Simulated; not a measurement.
# Cs: single points about a listed cell, part 2 of 2

Aim: see how energy, forces, stress and gap of Cs answer to moves of single atoms, further strains and shifts, swapped elements, distortions that keep the symmetry, other functionals. Nothing is relaxed unless a step says so.

DFT PBE, scalar-relativistic, plane waves, PAW. Earlier steps stand in the parts before.

## (7) A change within a subgroup

The change: strain xx, yy, zz, yz, xz, xy = -2.4, -2.7, -1.1, -0.5, +0.0, +0.0 %; atoms moved by 0.06 Å root mean square, at most 0.06 Å.

input.yaml reads:

```yaml
crystal:
  lattice:
    - [5.4339949589, 0.0, 0.0]
    - [-2.7169974795, 4.6889610931, -0.0243438404]
    - [0.0, -0.0467553187, 9.1608945918]
  atoms:
    - { symbol: Cs, position: [0.3290645933, 0.6581291966, 0.2452842787] }
    - { symbol: Cs, position: [0.6709354067, 0.3418708034, 0.7547157213] }
basis:
  ecutwfc: 420
kpoints:
  mp_grid: { grid: [8, 8, 4] }
hamiltonian:
  xc: pbe
scf:
  occupations: { method: gaussian, width: 0.1 }
output:
  forces: true
  stress: true
  eigenvalues: true
  populations: true
```

The log of the run, cut to the lines that bear on the results:

```text
Warning: RAYON_NUM_THREADS=1 ignored (pool sized by the plan → 1); use --threads N
[...]
Pseudopotentials: kind: paw
Pseudopotential: Cs, paw, valence charge 9, recommended cutoff 420 eV (normal), Cs.paw
Functional definition: PBE
[...]
Crystal: 2 atoms, lattice volume = 233.411 Å³
Basis set: ecut = 420 eV, 4539 PW (Γ), exchange–correlation on 80×80×128 points (8 copies of the dense FFT grid, shifted against one another)
Bands: 13, of which v1, the nominal top of the filled ones, is band 9 counted from 1 (8 counted from 0)
Symmetry: 4 space group operations
Space group: C2/m (ITA 12), of the structure as read, at distance tolerance 6.2e-5 Å
k-points: 78 of 256
[...]
SCF iter   1: F=—  HF=-11341.529764 eV  |F-HF|=—  |Δ(HF+E_count)|=         —  Δρ=3.42e-4  dr2=9.00e-4  ethr=1.77e-3  ⟨swp⟩=6.5  Hψ=6704  notcnv=0
[...]
SCF iter   6: F=-11341.530106 eV  HF=-11341.530106 eV  |F-HF|=2.64e-8  |Δ(HF+E_count)|=   2.13e-7  Δρ=2.39e-6  dr2=8.78e-8  ethr=5.56e-10  ⟨swp⟩=7.2  Hψ=5923  notcnv=0
[...]
SCF converged after 6 iterations
Free energy (F): -11341.530106 eV
[...]
E sigma→0 (E₀):  -11341.522205 eV
Entropy (-TS):   -0.015803 eV (-7.901 meV/atom)
Fermi energy:    2.147252 eV
[...]
--- Forces (eV/Å), atoms counted from 1 ---
  atom   1  Cs    -0.00000000     0.00264899     0.02488251
  atom   2  Cs     0.00000000    -0.00264899    -0.02488251
[...]
--- Stress (GPa, compression-positive) ---
        0.069709       0.000000      -0.000000
        0.000000       0.058592       0.006404
       -0.000000       0.006404      -0.053603
  P = ⅓ Tr σ = 0.0249 GPa (0.249 kbar)
--- Band table (eV; the first three rows and the last of 78) ---
  k-point 0: bands = ["-21.6915", "-21.6866", "-8.5623", "-8.4544", "-8.4517", "-8.4433", "-8.4386", "-8.4380", "0.5023", "2.0784", "2.8300", "4.4555", "4.5599"]
[...]
--- Löwdin populations: 2 sites ---
  site symbol       q [e]
     0     Cs      8.9696
     1     Cs      8.9696
  spilling = 0.003377 (of n_electrons = 18.000000)
```

Run time: 7.5 s. Hardware: 1 thread of an x86-64 CPU, shared host; peak memory 0.59 GiB.

By site:

| atom | Löwdin electrons |
| --- | --- |
| Cs1 | 8.97 |
| Cs2 | 8.97 |

## (8) A change within the space group

The change: strain xx, yy, zz, yz, xz, xy = +6.9, +6.9, +0.9, +0.0, +0.0, +0.0 %.

input.yaml reads:

```yaml
crystal:
  lattice:
    - [5.9484886275, 0.0, 0.0]
    - [-2.9742443137, 5.1515422656, 0.0]
    - [0.0, 0.0, 9.3386573878]
  atoms:
    - { symbol: Cs, position: [0.33333333, 0.66666667, 0.25] }
    - { symbol: Cs, position: [0.66666667, 0.33333333, 0.75] }
basis:
  ecutwfc: 420
kpoints:
  mp_grid: { grid: [9, 9, 4] }
hamiltonian:
  xc: pbe
scf:
  occupations: { method: gaussian, width: 0.1 }
output:
  forces: true
  stress: true
  eigenvalues: true
```

The log of the run, cut to the lines that bear on the results:

```text
Warning: RAYON_NUM_THREADS=1 ignored (pool sized by the plan → 1); use --threads N
[...]
Pseudopotentials: kind: paw
Pseudopotential: Cs, paw, valence charge 9, recommended cutoff 420 eV (normal), Cs.paw
Functional definition: PBE
[...]
Crystal: 2 atoms, lattice volume = 286.173 Å³
Basis set: ecut = 420 eV, 5599 PW (Γ), exchange–correlation on 80×80×128 points (8 copies of the dense FFT grid, shifted against one another)
Bands: 13, of which v1, the nominal top of the filled ones, is band 9 counted from 1 (8 counted from 0)
Symmetry: 24 space group operations
Space group: P63/mmc (ITA 194), of the structure as read, at distance tolerance 6.6e-5 Å
k-points: 36 of 324
[...]
SCF iter   1: F=—  HF=-11341.482507 eV  |F-HF|=—  |Δ(HF+E_count)|=         —  Δρ=4.34e-4  dr2=1.20e-3  ethr=1.77e-3  ⟨swp⟩=6.9  Hψ=3181  notcnv=0
[...]
SCF iter   7: F=-11341.483381 eV  HF=-11341.483381 eV  |F-HF|=5.97e-10  |Δ(HF+E_count)|=   1.24e-7  Δρ=1.17e-6  dr2=9.45e-9  ethr=5.56e-10  ⟨swp⟩=7.3  Hψ=2730  notcnv=0
[...]
SCF converged after 7 iterations
Free energy (F): -11341.483381 eV
[...]
E sigma→0 (E₀):  -11341.476044 eV
Entropy (-TS):   -0.014676 eV (-7.338 meV/atom)
Fermi energy:    1.403005 eV
[...]
--- Forces (eV/Å), atoms counted from 1 ---
  atom   1  Cs     0.00000000     0.00000000     0.00000000
  atom   2  Cs     0.00000000    -0.00000000     0.00000000
[...]
--- Stress (GPa, compression-positive) ---
       -0.296121       0.000000       0.000000
        0.000000      -0.296121       0.000000
        0.000000       0.000000      -0.213193
  P = ⅓ Tr σ = -0.2685 GPa (-2.685 kbar)
--- Band table (eV; the first three rows and the last of 36) ---
  k-point 0: bands = ["-22.5962", "-22.5938", "-9.4294", "-9.3758", "-9.3758", "-9.3647", "-9.3647", "-9.3611", "-0.0677", "1.4870", "2.0842", "3.6144", "3.6144"]
[...]
```

Wall time 3.9 s (1 thread of an x86-64 CPU, shared host); peak memory 0.54 GiB.

## (9) A distortion that keeps the symmetry

The change: strain xx, yy, zz, yz, xz, xy = -2.7, -2.7, -5.7, +0.0, +0.0, +0.0 %.

Changes to input.yaml since step 8:

```diff
@@ -2,5 +2,5 @@
   lattice:
-    - [5.9484886275, 0.0, 0.0]
-    - [-2.9742443137, 5.1515422656, 0.0]
-    - [0.0, 0.0, 9.3386573878]
+    - [5.4158488012, 0.0, 0.0]
+    - [-2.7079244006, 4.6902626449, 0.0]
+    - [0.0, 0.0, 8.7304679049]
   atoms:
@@ -11,3 +11,3 @@
 kpoints:
-  mp_grid: { grid: [9, 9, 4] }
+  mp_grid: { grid: [9, 9, 6] }
 hamiltonian:
```

The log of the run, cut to the lines that bear on the results:

```text
Warning: RAYON_NUM_THREADS=1 ignored (pool sized by the plan → 1); use --threads N
[...]
Pseudopotentials: kind: paw
Pseudopotential: Cs, paw, valence charge 9, recommended cutoff 420 eV (normal), Cs.paw
Functional definition: PBE
[...]
Crystal: 2 atoms, lattice volume = 221.769 Å³
Basis set: ecut = 420 eV, 4283 PW (Γ), exchange–correlation on 80×80×120 points (8 copies of the dense FFT grid, shifted against one another)
Bands: 13, of which v1, the nominal top of the filled ones, is band 9 counted from 1 (8 counted from 0)
Symmetry: 24 space group operations
Space group: P63/mmc (ITA 194), of the structure as read, at distance tolerance 6.1e-5 Å
k-points: 48 of 486
[...]
SCF iter   1: F=—  HF=-11341.531047 eV  |F-HF|=—  |Δ(HF+E_count)|=         —  Δρ=3.30e-4  dr2=5.94e-4  ethr=1.77e-3  ⟨swp⟩=6.6  Hψ=4152  notcnv=0
[...]
SCF iter   6: F=-11341.531307 eV  HF=-11341.531307 eV  |F-HF|=4.94e-9  |Δ(HF+E_count)|=   2.04e-7  Δρ=1.46e-6  dr2=5.43e-9  ethr=4.54e-10  ⟨swp⟩=4.4  Hψ=3400  notcnv=0
[...]
SCF converged after 6 iterations
Free energy (F): -11341.531307 eV
[...]
E sigma→0 (E₀):  -11341.524207 eV
Entropy (-TS):   -0.014200 eV (-7.100 meV/atom)
Fermi energy:    2.406954 eV
[...]
--- Forces (eV/Å), atoms counted from 1 ---
  atom   1  Cs    -0.00000000    -0.00000000     0.00000000
  atom   2  Cs    -0.00000000     0.00000000    -0.00000000
[...]
--- Stress (GPa, compression-positive) ---
        0.094610      -0.000000      -0.000000
       -0.000000       0.094610      -0.000000
        0.000000      -0.000000       0.166189
  P = ⅓ Tr σ = 0.1185 GPa (1.185 kbar)
--- Band table (eV; the first three rows and the last of 48) ---
  k-point 0: bands = ["-21.4410", "-21.4333", "-8.3390", "-8.2054", "-8.2054", "-8.1830", "-8.1830", "-8.1801", "0.6718", "2.3643", "3.2209", "4.7727", "4.7727"]
[...]
```

It took 3.9 s on 1 thread of an x86-64 CPU, shared host; peak memory 0.53 GiB.

## (10) A single atom displaced

The change: atom 1 (Cs) moved by 0.04 Å.

input.yaml reads:

```yaml
crystal:
  lattice:
    - [5.5663060538, 0.0, 0.0]
    - [-2.7831530269, 4.8205624479, 0.0]
    - [0.0, 0.0, 9.25847896]
  atoms:
    - { symbol: Cs, position: [0.3250791098, 0.6649220603, 0.2517605484] }
    - { symbol: Cs, position: [0.66666667, 0.33333333, 0.75] }
basis:
  ecutwfc: 420
kpoints:
  mp_grid: { grid: [9, 9, 4] }
hamiltonian:
  xc: pbe
scf:
  occupations: { method: gaussian, width: 0.1 }
output:
  forces: true
  stress: true
  eigenvalues: true
```

The log of the run, cut to the lines that bear on the results:

```text
Warning: RAYON_NUM_THREADS=1 ignored (pool sized by the plan → 1); use --threads N
[...]
Pseudopotentials: kind: paw
Pseudopotential: Cs, paw, valence charge 9, recommended cutoff 420 eV (normal), Cs.paw
Functional definition: PBE
[...]
Crystal: 2 atoms, lattice volume = 248.430 Å³
Basis set: ecut = 420 eV, 4831 PW (Γ), exchange–correlation on 80×80×128 points (8 copies of the dense FFT grid, shifted against one another)
Bands: 13, of which v1, the nominal top of the filled ones, is band 9 counted from 1 (8 counted from 0)
Symmetry: 2 space group operations
Space group: P-1 (ITA 2), of the structure as read, at distance tolerance 6.3e-5 Å
k-points: 163 of 324
[...]
SCF iter   1: F=—  HF=-11341.531665 eV  |F-HF|=—  |Δ(HF+E_count)|=         —  Δρ=3.59e-4  dr2=8.26e-4  ethr=1.77e-3  ⟨swp⟩=6.6  Hψ=14086  notcnv=0
[...]
SCF iter   6: F=-11341.532094 eV  HF=-11341.532094 eV  |F-HF|=1.75e-8  |Δ(HF+E_count)|=   2.55e-7  Δρ=2.76e-6  dr2=5.17e-8  ethr=5.56e-10  ⟨swp⟩=7.2  Hψ=12327  notcnv=0
[...]
SCF converged after 6 iterations
Free energy (F): -11341.532094 eV
[...]
E sigma→0 (E₀):  -11341.525728 eV
Entropy (-TS):   -0.012733 eV (-6.366 meV/atom)
Fermi energy:    1.932597 eV
[...]
--- Forces (eV/Å), atoms counted from 1 ---
  atom   1  Cs     0.00154632     0.00035095    -0.00356754
  atom   2  Cs    -0.00154632    -0.00035095     0.00356754
[...]
--- Stress (GPa, compression-positive) ---
       -0.094349       0.003946      -0.000092
        0.003946      -0.095928      -0.000021
       -0.000092      -0.000021      -0.114983
  P = ⅓ Tr σ = -0.1018 GPa (-1.018 kbar)
--- Band table (eV; the first three rows and the last of 163) ---
  k-point 0: bands = ["-21.9821", "-21.9783", "-8.8387", "-8.7510", "-8.7501", "-8.7401", "-8.7378", "-8.7374", "0.3113", "1.8677", "2.5649", "4.2226", "4.2723"]
[...]
```

It took 15 s on 1 thread of an x86-64 CPU, shared host; peak memory 0.8 GiB.

## (11) Summary of results

What follows sums up all 2 parts.

```
step                                             case  energy (meV/atom)  pressure (GPa)  largest force (eV/Å)  gap on the mesh (eV)
   3      one element swapped, cell strained: Cs → Rb                n/a             0.0                  0.00                  0.00
   4  another functional, on a distorted cell: r2SCAN                n/a             0.0                  0.00                  0.00
   5                  a change within the space group               +0.0             0.0                  0.00                  0.00
   6             a distortion that keeps the symmetry               +4.5             0.0                  0.00                  0.00
   7                       a change within a subgroup              +3.3*             0.0                  0.03                  0.00
   8                  a change within the space group             +26.3*            -0.3                  0.00                  0.00
   9             a distortion that keeps the symmetry               +2.3             0.1                  0.00                  0.00
  10                          a single atom displaced              +1.5*            -0.1                  0.00                  0.00
```

Energies are counted from step 5, with the smearing taken to zero; a star marks another k mesh, which can shift energies by itself, so starred rows don't rank against the others. Other atoms or functionals have another zero of energy (n/a). A gap of 0.00 means none on the mesh at this level.

In words: The distorted cells of the listed formula and level show no gap on the mesh.
